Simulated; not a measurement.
# Zr2Ru3: a trial structure relaxed, part 2 of 3

Where does this trial cell of Zr2Ru3 go when cell and atoms are let free?

DFT PBE, scalar-relativistic, plane waves, PAW. Earlier steps stand in the parts before.

## 4. Spin check on a coarse mesh

input.yaml reads:

```yaml
crystal:
  lattice:
    - [4.6854986993, 0.0, 0.0]
    - [0.0, 4.6854986993, 0.0]
    - [0.0, 0.0, 4.6854986993]
  atoms:
    - { symbol: Zr, position: [0.5, 0.5, 0.5], spin: 1.0 }
    - { symbol: Zr, position: [0.0, 0.0, 0.0], spin: 1.0 }
    - { symbol: Ru, position: [0.5, 0.0, 0.0], spin: 1.0 }
    - { symbol: Ru, position: [0.0, 0.5, 0.0], spin: 1.0 }
    - { symbol: Ru, position: [0.0, 0.0, 0.5], spin: 1.0 }
basis:
  ecutwfc: 420
kpoints:
  mp_grid: { grid: [4, 4, 4] }
hamiltonian:
  xc: pbe
scf:
  occupations: { method: gaussian, width: 0.1 }
  lower_state_search: "off"
output:
  forces: true
  stress: true
  eigenvalues: true
  populations: true
magnetization:
  spin_polarized: true
```

Launch:

```sh
> dft run input.yaml --threads 1 --pin off --max-ram 2048MiB --backend cpu --events-out ev --progress --plain --runs-dir out
```

Standard output (excerpt; [...] marks lines left out):

```text
[...]
SCF converged after 18 iterations
Magnetization: 0.0000 μB (36.0000 up, 36.0000 down)
Absolute magnetization: 0.0000 μB (∫|ρ↑−ρ↓|, with the PAW one-centre terms)
Spin contamination: 0.0000 ħ² per cell (⟨S²⟩ above its minimum at these occupations)
[...]
        0.000000       0.167172       0.000000
        0.000000       0.000000       0.167172
  P = ⅓ Tr σ = 0.1672 GPa (1.672 kbar)
--- Band table (eV; the first three rows and the last of 20) ---
[...]
--- Löwdin populations: 5 sites ---
  site symbol       q [e]    m [muB]
     0     Zr     11.3618     0.0000
     1     Zr     11.9675    -0.0000
     2     Ru     16.1129     0.0000
     3     Ru     16.1129     0.0000
     4     Ru     16.1129     0.0000
  spilling = 0.004611 (of n_electrons = 72.000000)
```

It took 7.4 s on 1 thread of Intel Xeon Platinum 8488C (Sapphire Rapids), shared host; peak memory 0.51 GiB.

Site by site:

| atom | Löwdin electrons |
| --- | --- |
| Zr1 | 11.36 |
| Zr2 | 11.97 |
| Ru3 | 16.11 |
| Ru4 | 16.11 |
| Ru5 | 16.11 |

The Löwdin counts miss 0.33 of the 72 electrons, which the atomic orbitals do not span, so they are no charges.

The same cell is solved with trial moments on Ru and Zr. The largest site moment that stays is 0.00 μB and the cell's total 0.00 μB. The workflow keeps spin only above 0.25 μB on a site, so the next run goes without spin.

## 5. Full relaxation

The end of the coarse run is made exact in the group found at a tolerance of 0.06 Å and reduced to its primitive cell.

input.yaml reads:

```yaml
crystal:
  lattice:
    - [4.6854986993, 0.0, 0.0]
    - [0.0, 4.6854986993, 0.0]
    - [0.0, 0.0, 4.6854986993]
  atoms:
    - { symbol: Zr, position: [0.5, 0.5, 0.5] }
    - { symbol: Zr, position: [0.0, 0.0, 0.0] }
    - { symbol: Ru, position: [0.5, 0.0, 0.0] }
    - { symbol: Ru, position: [0.0, 0.5, 0.0] }
    - { symbol: Ru, position: [0.0, 0.0, 0.5] }
basis:
  ecutwfc: 420
kpoints:
  mp_grid: { grid: [8, 8, 8] }
hamiltonian:
  xc: pbe
scf:
  occupations: { method: gaussian, width: 0.1 }
output:
  forces: true
  stress: true
  eigenvalues: true
  write_density: true
  write_potential: true
  elf: true
  volumetric_format: npy
relax:
  adjacent_minimum: "off"
  f_tol: 0.01
  max_steps: 80
  cell: { stress_tol: 0.05 }
```

Launch:

```sh
> dft run input.yaml --threads 1 --pin off --max-ram 2048MiB --backend cpu --events-out ev --progress --plain --runs-dir out
```

Standard output:

```text
Warning: RAYON_NUM_THREADS=1 ignored (pool sized by the plan → 1); use --threads N
Engine: dft, x86_64-unknown-linux-gnu
Pseudopotentials: kind: paw
Pseudopotential: Zr, paw, valence charge 12, recommended cutoff 420 eV (normal), Zr.paw
Pseudopotential: Ru, paw, valence charge 16, recommended cutoff 420 eV (normal), Ru.paw
Functional definition: PBE
  parameter kappa = 0.804
  parameter beta = 0.06672455060314922
  exchange = pbe_x(kappa = kappa, mu = beta*pi^2/3)
  correlation = pbe_c(beta = beta)
Crystal: 5 atoms, lattice volume = 102.865 Å³
Basis set: ecut = 420 eV, 2007 PW (Γ), exchange–correlation on 64×64×64 points (8 copies of the dense FFT grid, shifted against one another)
Bands: 44, of which v1, the nominal top of the filled ones, is band 36 counted from 1 (35 counted from 0)
Symmetry: 48 space group operations
Space group: Pm-3m (ITA 221), of the structure as read, at distance tolerance 4.7e-5 Å
k-points: 35 of 512
Non-local potential: Zr, projectors of the file, l = 0: 3, l = 1: 2, l = 2: 2, l = 3: 2
Non-local potential: Ru, projectors of the file, l = 0: 3, l = 1: 2, l = 2: 2, l = 3: 1
PAW form: soft (Blöchl's): semilocal exchange-correlation on the pseudo side does not see the compensation charge
PAW one-centre angular grid: Zr, 590 points (default); XC on 64 Gauss nodes
PAW one-centre angular grid: Ru, 590 points (default); XC on 64 Gauss nodes
Initial density: superposition of atomic densities (neutral atoms: chi_scale 0, normalization atom), corrected by the library's trained network
Initial wavefunctions: pseudopotential atomic-orbital guess
Functional: x = pbe(κ = 0.804, μ = 0.2195149727645171), c = pbe(β = 0.06672455060314922)
SCF iter   1: F=—  HF=-25998.668284 eV  |F-HF|=—  |Δ(HF+E_count)|=         —  Δρ=1.44e-2  dr2=1.18e-1  ethr=1.77e-3  ⟨swp⟩=4.3  Hψ=4808  notcnv=0
preconditioner: auto → Kerker (q_TF=auto, 2.571 Å⁻¹)  [metal: Δε(μ)=0.023 eV  Ē_g=3.731 eV  σ=0.100 eV  W_gap=0.13  n_scr=26 (ndim 8)  ℏωp=20.7 eV  f_vac=0.000  D(μ)=5.53/eV (n_scr^D=56)]
SCF iter   2: F=—  HF=-25998.662419 eV  |F-HF|=—  |Δ(HF+E_count)|=   5.87e-3  Δρ=7.35e-3  dr2=2.89e-2  ethr=1.63e-4  ⟨swp⟩=1.0  Hψ=1820  notcnv=0
SCF iter   3: F=—  HF=-25998.658946 eV  |F-HF|=—  |Δ(HF+E_count)|=   3.47e-3  Δρ=8.39e-4  dr2=8.76e-4  ethr=4.01e-5  ⟨swp⟩=2.0  Hψ=1811  notcnv=0
SCF iter   4: F=—  HF=-25998.658934 eV  |F-HF|=—  |Δ(HF+E_count)|=   1.17e-5  Δρ=2.18e-4  dr2=7.62e-5  ethr=1.22e-6  ⟨swp⟩=1.9  Hψ=1635  notcnv=0
SCF iter   5: F=—  HF=-25998.659164 eV  |F-HF|=—  |Δ(HF+E_count)|=   2.30e-4  Δρ=7.87e-5  dr2=4.37e-6  ethr=1.06e-7  ⟨swp⟩=1.9  Hψ=1915  notcnv=0
SCF iter   6: F=—  HF=-25998.659164 eV  |F-HF|=—  |Δ(HF+E_count)|=   2.06e-7  Δρ=2.01e-5  dr2=4.68e-7  ethr=6.07e-9  ⟨swp⟩=1.9  Hψ=2116  notcnv=0
SCF iter   7: F=-25998.659164 eV  HF=-25998.659164 eV  |F-HF|=1.65e-9  |Δ(HF+E_count)|=   7.67e-8  Δρ=3.85e-6  dr2=1.97e-8  ethr=1.39e-10  ⟨swp⟩=11.3  Hψ=9441  notcnv=0
SCF 1 converged in 7 iterations: F = -25998.659164 eV  dr2 = 1.97e-8
relax step   1: F+E_penalty+E_count = -25998.65916408 eV  Δ(F+E_penalty+E_count) = +0.000e0 eV  max|allowed force component| = 1.439e-28 eV/Å  Δτ_max = 0.0000 Å  P = +0.631 GPa  Ω = 102.865 Å³  (7 SCF iters, dr2 threshold 1.00e-7 eV, accepted)
Crystal: 5 atoms, lattice volume = 103.572 Å³
Initial density: handed on by an earlier stage of this run
Initial wavefunctions: those handed on with the density
iter 1 solved again at ethr=2.69e-6 eV; its pass at ethr=3.10e-3 eV (dr2=1.93e-3 eV) is discarded
SCF iter   1: F=—  HF=-25998.659923 eV  |F-HF|=—  |Δ(HF+E_count)|=         —  Δρ=1.04e-3  dr2=2.09e-3  ethr=2.69e-6  ⟨swp⟩=2.7  Hψ=6445  notcnv=0
preconditioner: auto → Kerker (q_TF=auto, 2.568 Å⁻¹)  [metal: Δε(μ)=0.030 eV  Ē_g=3.716 eV  σ=0.100 eV  W_gap=0.16  n_scr=26 (ndim 8)  ℏωp=20.6 eV  f_vac=0.000  D(μ)=5.62/eV (n_scr^D=56)]
SCF iter   2: F=—  HF=-25998.659627 eV  |F-HF|=—  |Δ(HF+E_count)|=   2.96e-4  Δρ=4.03e-4  dr2=3.41e-4  ethr=2.69e-6  ⟨swp⟩=2.0  Hψ=1751  notcnv=0
SCF iter   3: F=—  HF=-25998.659802 eV  |F-HF|=—  |Δ(HF+E_count)|=   1.75e-4  Δρ=9.77e-5  dr2=1.27e-5  ethr=4.73e-7  ⟨swp⟩=2.0  Hψ=1972  notcnv=0
iter 4 did not close the SCF: its close was put off for the readings that it lacked (scf_convergence_deferred on its scf_iter line)
SCF iter   4: F=-25998.659799 eV  HF=-25998.659799 eV  |F-HF|=6.51e-8  |Δ(HF+E_count)|=   2.40e-6  Δρ=1.54e-5  dr2=2.51e-7  ethr=1.76e-8  ⟨swp⟩=2.0  Hψ=2081  notcnv=0
iter 5 did not close the SCF: its close was put off for the readings that it lacked (scf_convergence_deferred on its scf_iter line)
SCF iter   5: F=-25998.659799 eV  HF=-25998.659799 eV  |F-HF|=1.49e-8  |Δ(HF+E_count)|=   1.64e-8  Δρ=5.53e-6  dr2=3.61e-8  ethr=3.48e-10  ⟨swp⟩=2.1  Hψ=2571  notcnv=0
SCF iter   6: F=-25998.659799 eV  HF=-25998.659799 eV  |F-HF|=1.11e-9  |Δ(HF+E_count)|=   4.10e-9  Δρ=1.86e-6  dr2=3.18e-9  ethr=5.01e-11  ⟨swp⟩=5.2  Hψ=8811  notcnv=0
the search or the solves at the SCF's close seem to have found levels that the self-consistency loop had missed (the run counts 1). By its estimate they hold under 1e-12 electrons; where the run keeps them, the occupations were computed again with them
SCF 2 converged in 6 iterations: F = -25998.659799 eV  dr2 = 3.18e-9
relax step   2: F+E_penalty+E_count = -25998.65979928 eV  Δ(F+E_penalty+E_count) = -6.352e-4 eV  max|allowed force component| = 2.514e-29 eV/Å  Δτ_max = 0.0000 Å  P = -0.227 GPa  Ω = 103.572 Å³  energy of the carried Pulay correction = -2.464e-4 eV  (6 SCF iters, dr2 threshold 5.00e-7 eV, accepted)
Crystal: 5 atoms, lattice volume = 103.384 Å³
iter 1 solved again at ethr=2.01e-7 eV; its pass at ethr=3.10e-3 eV (dr2=1.44e-4 eV) is discarded
SCF iter   1: F=—  HF=-25998.659788 eV  |F-HF|=—  |Δ(HF+E_count)|=         —  Δρ=2.81e-4  dr2=1.52e-4  ethr=2.01e-7  ⟨swp⟩=2.8  Hψ=6254  notcnv=0
preconditioner: auto → Kerker (q_TF=auto, 2.569 Å⁻¹)  [metal: Δε(μ)=0.029 eV  Ē_g=3.724 eV  σ=0.100 eV  W_gap=0.16  n_scr=26 (ndim 8)  ℏωp=20.7 eV  f_vac=0.000  D(μ)=5.58/eV (n_scr^D=56)]
SCF iter   2: F=—  HF=-25998.659767 eV  |F-HF|=—  |Δ(HF+E_count)|=   2.10e-5  Δρ=1.09e-4  dr2=2.49e-5  ethr=2.01e-7  ⟨swp⟩=2.0  Hψ=1738  notcnv=0
SCF iter   3: F=—  HF=-25998.659999 eV  |F-HF|=—  |Δ(HF+E_count)|=   2.31e-4  Δρ=2.39e-5  dr2=7.77e-7  ethr=3.46e-8  ⟨swp⟩=2.0  Hψ=1992  notcnv=0
iter 4 did not close the SCF: its close was put off for the readings that it lacked (scf_convergence_deferred on its scf_iter line)
SCF iter   4: F=-25998.659999 eV  HF=-25998.659999 eV  |F-HF|=9.09e-9  |Δ(HF+E_count)|=   1.43e-7  Δρ=4.55e-6  dr2=2.57e-8  ethr=1.08e-9  ⟨swp⟩=2.1  Hψ=2142  notcnv=0
iter 5 did not close the SCF: its close was put off for the readings that it lacked (scf_convergence_deferred on its scf_iter line)
SCF iter   5: F=-25998.659999 eV  HF=-25998.659999 eV  |F-HF|=3.93e-10  |Δ(HF+E_count)|=   3.67e-9  Δρ=1.30e-6  dr2=1.81e-9  ethr=3.57e-11  ⟨swp⟩=2.0  Hψ=2535  notcnv=0
SCF iter   6: F=-25998.659999 eV  HF=-25998.659999 eV  |F-HF|=5.46e-11  |Δ(HF+E_count)|=  1.09e-10  Δρ=4.18e-7  dr2=2.12e-10  ethr=2.51e-12  ⟨swp⟩=4.3  Hψ=8162  notcnv=0
SCF 3 converged in 6 iterations: F = -25998.659999 eV  dr2 = 2.12e-10
relax step   3: F+E_penalty+E_count = -25998.65999857 eV  Δ(F+E_penalty+E_count) = -1.993e-4 eV  max|allowed force component| = 2.940e-29 eV/Å  Δτ_max = 0.0000 Å  P = -0.001 GPa  Ω = 103.384 Å³  energy of the carried Pulay correction = -1.810e-4 eV  (6 SCF iters, dr2 threshold 1.29e-7 eV, accepted)
Initial wavefunctions: pseudopotential atomic-orbital guess (no wavefunctions were taken with the density)
iter 1 solved again at ethr=2.01e-7 eV; its pass at ethr=3.10e-3 eV (dr2=1.44e-4 eV) is discarded
SCF iter   1: F=—  HF=-25998.659943 eV  |F-HF|=—  |Δ(HF+E_count)|=         —  Δρ=1.45e-5  dr2=4.37e-8  ethr=2.01e-7  ⟨swp⟩=3.0  Hψ=8892  notcnv=0
eigensolver tolerance schedule: the retry pair's looser diagonalisation over-reported the residual by 3305.19 of it (diagonalisation noise at 0.27 of the residual, at the tolerance the schedule requests for it); recorded, not acted on — ethr = c·dr2/N_el stays at c = 1.0e-1
preconditioner: auto → Kerker (q_TF=auto, 2.569 Å⁻¹)  [metal: Δε(μ)=0.029 eV  Ē_g=3.724 eV  σ=0.100 eV  W_gap=0.16  n_scr=26 (ndim 8)  ℏωp=20.7 eV  f_vac=0.000  D(μ)=5.60/eV (n_scr^D=56)]
SCF iter   2: F=—  HF=-25998.660178 eV  |F-HF|=—  |Δ(HF+E_count)|=   2.35e-4  Δρ=7.67e-6  dr2=1.32e-8  ethr=6.07e-11  ⟨swp⟩=3.0  Hψ=3935  notcnv=0
SCF iter   3: F=—  HF=-25998.660178 eV  |F-HF|=—  |Δ(HF+E_count)|=   4.49e-8  Δρ=4.27e-6  dr2=4.12e-9  ethr=1.83e-11  ⟨swp⟩=1.0  Hψ=1540  notcnv=0
iter 4 did not close the SCF: its close was put off for the readings that it lacked (scf_convergence_deferred on its scf_iter line)
SCF iter   4: F=-25998.660178 eV  HF=-25998.660178 eV  |F-HF|=0.00e0  |Δ(HF+E_count)|=   1.87e-8  Δρ=2.25e-7  dr2=3.29e-11  ethr=5.73e-12  ⟨swp⟩=2.4  Hψ=2385  notcnv=0
iter 5 did not close the SCF: its close was put off for the readings that it lacked (scf_convergence_deferred on its scf_iter line)
SCF iter   5: F=-25998.660178 eV  HF=-25998.660178 eV  |F-HF|=3.64e-12  |Δ(HF+E_count)|=  7.28e-12  Δρ=7.48e-8  dr2=5.14e-12  ethr=1.00e-12  ⟨swp⟩=1.0  Hψ=1540  notcnv=0
iter 6 did not close the SCF: its close was put off for the readings that it lacked (scf_convergence_deferred on its scf_iter line)
SCF iter   6: F=-25998.660178 eV  HF=-25998.660178 eV  |F-HF|=0.00e0  |Δ(HF+E_count)|=    0.00e0  Δρ=1.75e-8  dr2=1.94e-13  ethr=1.00e-12  ⟨swp⟩=1.0  Hψ=1540  notcnv=0
iter 7 did not close the SCF: its close was put off for the readings that it lacked (scf_convergence_deferred on its scf_iter line)
SCF iter   7: F=-25998.660178 eV  HF=-25998.660178 eV  |F-HF|=0.00e0  |Δ(HF+E_count)|=    0.00e0  Δρ=4.11e-9  dr2=1.89e-14  ethr=1.00e-12  ⟨swp⟩=1.0  Hψ=1540  notcnv=0
SCF iter   8: F=-25998.660178 eV  HF=-25998.660178 eV  |F-HF|=7.28e-12  |Δ(HF+E_count)|=    0.00e0  Δρ=2.06e-9  dr2=3.03e-15  ethr=1.00e-12  ⟨swp⟩=2.0  Hψ=4475  notcnv=0
SCF 4 converged in 8 iterations: F = -25998.660178 eV  dr2 = 3.03e-15
relax step   4: F+E_penalty+E_count = -25998.66017767 eV  Δ(F+E_penalty+E_count) = -1.791e-4 eV  max|allowed force component| = 1.044e-29 eV/Å  Δτ_max = 0.0000 Å  P = -0.002 GPa  Ω = 103.384 Å³  stress off target by 2.28e-3 GPa  SCF on the basis re-selected at this cell (its energy is not comparable with the rows above)  (8 SCF iters)
basis re-selected at this cell: Δ(F+E_penalty+E_count) = -1.791e-4 eV, ΔP = -0.001 GPa vs the last step (what re-selecting the basis moved, of the pressure what is left beyond the Pulay correction that the steps carried, after the strain that the cell walked since its last selection, with what the two solves' SCF thresholds leave and, on support functions, any second-order correction that the steps lacked; it is no measure of the basis error at this ecutwfc). This SCF's stress stands 2.28e-3 GPa from its target on what of the cell is left free (relax.cell.stress_tol is 5.00e-2 GPa) and its largest allowed force component is 1.04e-29 eV/Å (relax.f_tol is 1.00e-2 eV/Å): within both
SCF converged after 8 iterations
Free energy (F): -25998.660178 eV
Harris-Foulkes:  -25998.660178 eV  (|F-HF|=7.28e-12)
Internal energy: -25998.632189 eV  (E = F + TS)
E sigma→0 (E₀):  -25998.646183 eV
Entropy (-TS):   -0.027989 eV (-5.598 meV/atom)
Fermi energy:    14.467932 eV
--- Per-component energies (eV) ---
  E_band       = -726.520348
  E_kinetic    = 2220.407803
  E_local      = -7202.745583  (includes V_loc(G=0)·N_el)
  E_nonlocal   = 1202.259924
  E_hartree    = 2491.776538
  E_xc         = -891.462968
  E_vxc        = -1094.540403  (∫ρ·V_xc dr)
  E_paw        = -16296.719936  (= ΣΔE_a)
  E_vpaw       = -835.454695  (= ΣTr[D̂ρ^β])
  E_aug_tail   = -0.000474  (compensation charges beyond the density's cutoff)
  E_ewald      = -7522.147493
  E_smearing   = -0.027989  (= −TS)
  E_closure    = -0.000000  (closes the sum)
  Σ components = -25998.660178   (vs F -25998.660178, Δ=0.00e0)
--- Forces (eV/Å), atoms counted from 1 ---
  atom   1  Zr     0.00000000     0.00000000     0.00000000
  atom   2  Zr     0.00000000    -0.00000000    -0.00000000
  atom   3  Ru    -0.00000000     0.00000000     0.00000000
  atom   4  Ru    -0.00000000    -0.00000000    -0.00000000
  atom   5  Ru     0.00000000    -0.00000000    -0.00000000
  max |Σ_I F_I| component: 1.01e-29 eV/Å
--- Stress (GPa, compression-positive) ---
       -0.002276      -0.000000       0.000000
       -0.000000      -0.002276       0.000000
        0.000000       0.000000      -0.002276
  P = ⅓ Tr σ = -0.0023 GPa (-0.023 kbar)
--- Band table (eV; the first three rows and the last of 35) ---
  k-point 0: bands = ["-57.4139", "-57.3998", "-57.3998", "-35.5160", "-33.1311", "-27.8305", "-27.8305", "-27.8305", "-27.3467", "-27.3467", "-27.3467", "-27.3392", "-27.3392", "-27.3392", "-13.3948", "-13.3948", "-13.3948", "-11.2495", "-11.2495", "-11.2495", "9.1686", "10.0701", "10.0701", "10.0701", "10.6448", "10.6448", "11.6585", "11.6585", "11.9984", "13.2506", "13.2506", "13.2506", "14.7417", "14.7417", "14.7417", "15.0488", "16.0235", "16.0235", "16.6689", "16.6689", "16.6689", "17.1237", "17.1237", "17.1237"]
  k-point 1: bands = ["-57.4134", "-57.4002", "-57.3998", "-35.5160", "-33.1424", "-27.8300", "-27.8300", "-27.8043", "-27.3473", "-27.3466", "-27.3466", "-27.3397", "-27.3397", "-27.3393", "-13.3961", "-13.3949", "-13.3949", "-11.3045", "-11.2514", "-11.2514", "9.3074", "10.0972", "10.1803", "10.1803", "10.6566", "10.8460", "11.7026", "11.7434", "12.0691", "13.1944", "13.3081", "13.3081", "14.4705", "14.4705", "14.7419", "14.9688", "15.6246", "16.0261", "16.2330", "16.2330", "16.5196", "17.1186", "17.7317", "17.7317"]
  k-point 2: bands = ["-57.4121", "-57.4014", "-57.3998", "-35.5160", "-33.1694", "-27.8289", "-27.8289", "-27.7410", "-27.3493", "-27.3463", "-27.3463", "-27.3409", "-27.3409", "-27.3395", "-13.3991", "-13.3951", "-13.3951", "-11.4360", "-11.2559", "-11.2559", "9.6889", "10.1661", "10.4900", "10.4900", "10.6824", "11.2248", "11.8018", "11.9844", "12.4138", "13.0564", "13.4676", "13.4676", "13.8382", "13.8382", "14.7315", "14.7423", "14.8055", "15.7685", "15.7685", "16.0322", "16.2661", "17.1075", "18.2173", "18.4974"]
  k-point 34: bands = ["-57.4040", "-57.4040", "-57.4040", "-35.5155", "-33.3521", "-27.7340", "-27.7340", "-27.4885", "-27.3809", "-27.3809", "-27.3809", "-27.3112", "-27.3112", "-27.3112", "-13.3998", "-13.3998", "-13.3998", "-11.6447", "-11.6447", "-11.6447", "11.4009", "11.4009", "11.4009", "11.4965", "12.8488", "12.8488", "12.8488", "13.4843", "13.4843", "13.4843", "13.8224", "13.8224", "13.8272", "13.8272", "13.8272", "14.7702", "14.7702", "14.7702", "15.7574", "15.7574", "15.7574", "16.0020", "16.8221", "16.8221"]
--- Relaxed structure (3 steps of the walk, 3 accepted, 1 SCFs on fresh bases) ---
  F+E_penalty+E_count = -25998.66017767 eV   max|allowed force component| = 1.044e-29 eV/Å   (the final SCF, on the basis selected at the relaxed cell)
  cell:  # Å, volume = 103.3837 Å³
    - [4.693361182358928, 0.0, -9.62964972193618e-35]
    - [3.209883240645393e-35, 4.693361182358928, 4.81482486096809e-35]
    - [-9.62964972193618e-35, 4.81482486096809e-35, 4.693361182358928]
  atoms:
    - { symbol: Zr, position: [0.5, 0.5, 0.5] }
    - { symbol: Zr, position: [2.671763549996419e-35, -2.740270307736305e-35, -4.110405461583086e-36] }
    - { symbol: Ru, position: [0.5, 5.480540615452296e-35, -1.438641911555638e-35] }
    - { symbol: Ru, position: [-8.97438525781381e-35, 0.5, 6.165608192390205e-36] }
    - { symbol: Ru, position: [-1.03445204116738e-34, -1.7126689423296288e-35, 0.5] }
```

Run time: 27 s. Hardware: 1 thread of Intel Xeon Platinum 8488C (Sapphire Rapids), shared host; peak memory 0.57 GiB.

The steps of the relaxation:

```csv
step,E - E(step 1) (eV/cell),largest force component (eV/Å),pressure (GPa),volume (Å³)
1,0.0000,0.0000,0.63,102.86
2,-0.0006,0.0000,-0.23,103.57
3,-0.0008,0.0000,0.00,103.38
4,-0.0010,0.0000,0.00,103.38
```

Step 1 is the start. Step 4 repeats the geometry before it on a plane-wave basis chosen anew for that cell, so its energy need not be comparable with the rows above.

|  | before | after | change |
| --- | --- | --- | --- |
| a (Å) | 4.685 | 4.693 | +0.2 % |
| b (Å) | 4.685 | 4.693 | +0.2 % |
| c (Å) | 4.685 | 4.693 | +0.2 % |
| volume (Å³/atom) | 20.57 | 20.68 | +0.5 % |
| shortest distance (Å) | 2.343 | 2.347 | +0.2 % |
| space group (0.01 Å) | Pm-3m | Pm-3m | same |

The run keeps the 48 symmetry operations of the start, so it could not have lowered the symmetry.

Density in a lattice plane of the grid's cell (edges 4.69 and 4.69 Å, at 0.000 of the third edge), which holds Zr and Ru.

Values in e/Å³, 12 rows by 12 columns:
```
 4.19  3.47  1.16  0.52  1.39  5.43  8.10  5.43  1.39  0.52  1.16  3.47
 1.80  1.16  0.43  0.30  0.46  1.18  1.98  1.18  0.46  0.30  0.43  1.16
 0.69  0.52  0.30  0.21  0.21  0.25  0.29  0.25  0.21  0.21  0.30  0.52
 2.39  1.39  0.46  0.21  0.14  0.12  0.12  0.12  0.14  0.21  0.46  1.39
 8.33  5.43  1.18  0.25  0.12  0.09  0.08  0.09  0.12  0.25  1.18  5.43
10.14  8.10  1.98  0.29  0.12  0.08  0.07  0.08  0.12  0.29  1.98  8.10
 8.33  5.43  1.18  0.25  0.12  0.09  0.08  0.09  0.12  0.25  1.18  5.43
 2.39  1.39  0.46  0.21  0.14  0.12  0.12  0.12  0.14  0.21  0.46  1.39
 0.69  0.52  0.30  0.21  0.21  0.25  0.29  0.25  0.21  0.21  0.30  0.52
 1.80  1.16  0.43  0.30  0.46  1.18  1.98  1.18  0.46  0.30  0.43  1.16
 4.19  3.47  1.16  0.52  1.39  5.43  8.10  5.43  1.39  0.52  1.16  3.47
 2.77  4.19  1.80  0.69  2.39  8.33 10.14  8.33  2.39  0.69  1.80  4.19
```
Columns run along the first of these edges and rows up along the second, over one cell in 12 and 12 even steps from the bottom left corner. Atoms in the plane (fractional): Zr at (0.00, 1.00), Ru at (0.50, 1.00), Ru at (1.00, 0.50).

ELF in the same plane.

Values, 12 rows by 12 columns:
```
0.63 0.77 0.52 0.23 0.45 0.65 0.62 0.65 0.45 0.23 0.52 0.77
0.68 0.52 0.19 0.25 0.24 0.36 0.49 0.36 0.24 0.25 0.19 0.52
0.24 0.23 0.25 0.35 0.28 0.17 0.16 0.17 0.28 0.35 0.25 0.23
0.59 0.45 0.24 0.28 0.34 0.25 0.21 0.25 0.34 0.28 0.24 0.45
0.60 0.65 0.36 0.17 0.25 0.28 0.26 0.28 0.25 0.17 0.36 0.65
0.14 0.62 0.49 0.16 0.21 0.26 0.24 0.26 0.21 0.16 0.49 0.62
0.60 0.65 0.36 0.17 0.25 0.28 0.26 0.28 0.25 0.17 0.36 0.65
0.59 0.45 0.24 0.28 0.34 0.25 0.21 0.25 0.34 0.28 0.24 0.45
0.24 0.23 0.25 0.35 0.28 0.17 0.16 0.17 0.28 0.35 0.25 0.23
0.68 0.52 0.19 0.25 0.24 0.36 0.49 0.36 0.24 0.25 0.19 0.52
0.63 0.77 0.52 0.23 0.45 0.65 0.62 0.65 0.45 0.23 0.52 0.77
0.00 0.63 0.68 0.24 0.59 0.60 0.14 0.60 0.59 0.24 0.68 0.63
```
Columns run along the first of these edges and rows up along the second, over one cell in 12 and 12 even steps from the bottom left corner. Atoms in the plane (fractional): Zr at (0.00, 1.00), Ru at (0.50, 1.00), Ru at (1.00, 0.50).

Both are smooth fields of the valence electrons: close to the nuclei they are not physical.

(Part 2 of 3 ends here.)
